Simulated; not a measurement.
# WHO+ (singlet): trial inputs and their diagnosis, part 2 of 2

Gaussian basis; the settings change from run to run. Earlier steps stand in the parts before.

**3. Try 2**

The input, in.yaml:

```yaml
crystal:
  periodic: [false, false, false]
  atoms:
    - {symbol: W, position_ang: [0.000000, 0.000000, 1.465500]}
    - {symbol: O, position_ang: [0.000000, 0.000000, -0.246100]}
    - {symbol: H, position_ang: [0.000000, 0.000000, -1.219400]}
basis:
  gaussian: {orbitals: def2-SVP}
total_charge: 1
magnetization: {spin_polarized: true, initial_magnetization: 6}
hamiltonian: {xc: hf}
scf: {lower_state_search: full}
output: {orbitals: {seedname: orbitals}}
```

Launch:

```sh
$ dft run in.yaml --threads 1 --pin off --events-out ev --progress --plain --max-ram 2393MiB
```

Standard output:

```text
Functional definition: HF
  name "HF"
  cite "Fock, Z. Phys. 61, 126 (1930) doi:10.1007/BF01340294"
  parent pbe
  exchange = exact_x
  correlation = 0
498 factors; integrals over basis functions are off by at most 1.1e-3 eV
mean field evaluation 1: about -3843.4162 eV, gradient 2.3e1 eV
mean field evaluation 2: about -3843.6150 eV, gradient 2.3e1 eV
mean field evaluation 4: about -3845.8827 eV, gradient 2.4e0 eV
mean field evaluation 8: about -3845.9684 eV, gradient 1.2e-1 eV
mean field evaluation 16: about -3845.5660 eV, gradient 8.2e0 eV
mean field evaluation 32: about -3547.5245 eV, gradient 4.3e2 eV
mean field evaluation 64: about -3843.1898 eV, gradient 1.7e0 eV
mean field evaluation 96: about -3840.8862 eV, gradient 8.1e-1 eV
mean field evaluation 128: about -3842.9454 eV, gradient 2.7e-1 eV
mean field evaluation 160: about -3845.9689 eV, gradient 1.4e-4 eV
mean field -3845.96892635 eV, -141.3367511520 hartree, gradient 1.9e-5 eV, S^2 12.010342; 9 other end points of the search recorded, 0 dependent functions left out
reference -3845.96892635 eV, -141.3367511520 hartree; 14, 8 occupied and 37, 43 virtual orbitals, 498 factors
Total energy: -3845.96892635 eV, -141.3367511520 hartree
```

Wall time 1.2 s (1 thread of Arm Neoverse V2, shared host).

What is wrong: The run converged, which proves nothing about the input. Far too many unpaired electrons are asked for. Its energy belongs to the state of multiplicity 7, not to the singlet that was meant. Cure: set initial_magnetization to that of the wanted state.

**4. Try 3**

The input, in.yaml:

```yaml
crystal:
  periodic: [false, false, false]
  atoms:
    - {symbol: W, position_ang: [0.000000, 0.000000, 1.465500]}
    - {symbol: O, position_ang: [0.000000, 0.000000, -0.246100]}
    - {symbol: H, position_ang: [0.000000, 0.000000, -1.219400]}
basis:
  gaussian: {orbitals: def2-SVP}
total_charge: 1
correlation: {active_space: {ras: {orbitals: [11, 0, 40], electrons: 19, max_holes: 2, max_particles: 2}, fixed_orbitals: true}}
```

The command is unchanged.

Standard output:

```text
Functional definition: HF
  name "HF"
  cite "Fock, Z. Phys. 61, 126 (1930) doi:10.1007/BF01340294"
  parent pbe
  exchange = exact_x
  correlation = 0
498 factors; integrals over basis functions are off by at most 1.1e-3 eV
mean field evaluation 1: about -3839.8003 eV, gradient 6.4e1 eV
mean field evaluation 2: about -3839.8056 eV, gradient 6.4e1 eV
mean field evaluation 4: about -3847.3821 eV, gradient 5.1e0 eV
mean field evaluation 8: about -3847.5485 eV, gradient 5.0e-1 eV
mean field evaluation 16: about -3846.0393 eV, gradient 1.8e1 eV
mean field evaluation 32: about -3845.3244 eV, gradient 2.4e0 eV
mean field evaluation 64: about -3847.0082 eV, gradient 8.8e0 eV
mean field -3847.55646916 eV, -141.3950922740 hartree, gradient 1.1e-6 eV, S^2 0.000000; 6 other end points of the search recorded, 0 dependent functions left out
reference -3847.55646916 eV, -141.3950922740 hartree; 11, 11 occupied and 40, 40 virtual orbitals, 498 factors
Error: 19 electrons in 51 orbitals form no window around the highest filled level of the reference
```

Run time: 0.72 s. Hardware: 1 thread of Arm Neoverse V2, shared host.

Diagnosis: The run stopped with an error. The electron count of the restricted space is wrong. Cure: count the correlated electrons again.

**5. Summary**

The summary covers parts 1 to 2.

```tsv
try	level	ended	cause	time
1	BCCD(T) on UHF/def2-SVP	not converged	not converged in 300 cycles: update norm 9.809e-8, energy change 5.085e-8 eV	27 s
2	HF (UHF)/def2-SVP	converged	far too many unpaired electrons are asked for	1.2 s
3	CISD/def2-SVP	stopped by an error	the electron count of the restricted space is wrong	0.72 s
```

1 not converged, 1 converged, 1 stopped by an error. The input that converges on a wrong geometry or spin is the dangerous one: no error points at it, so geometry and ⟨S²⟩ have to be checked.
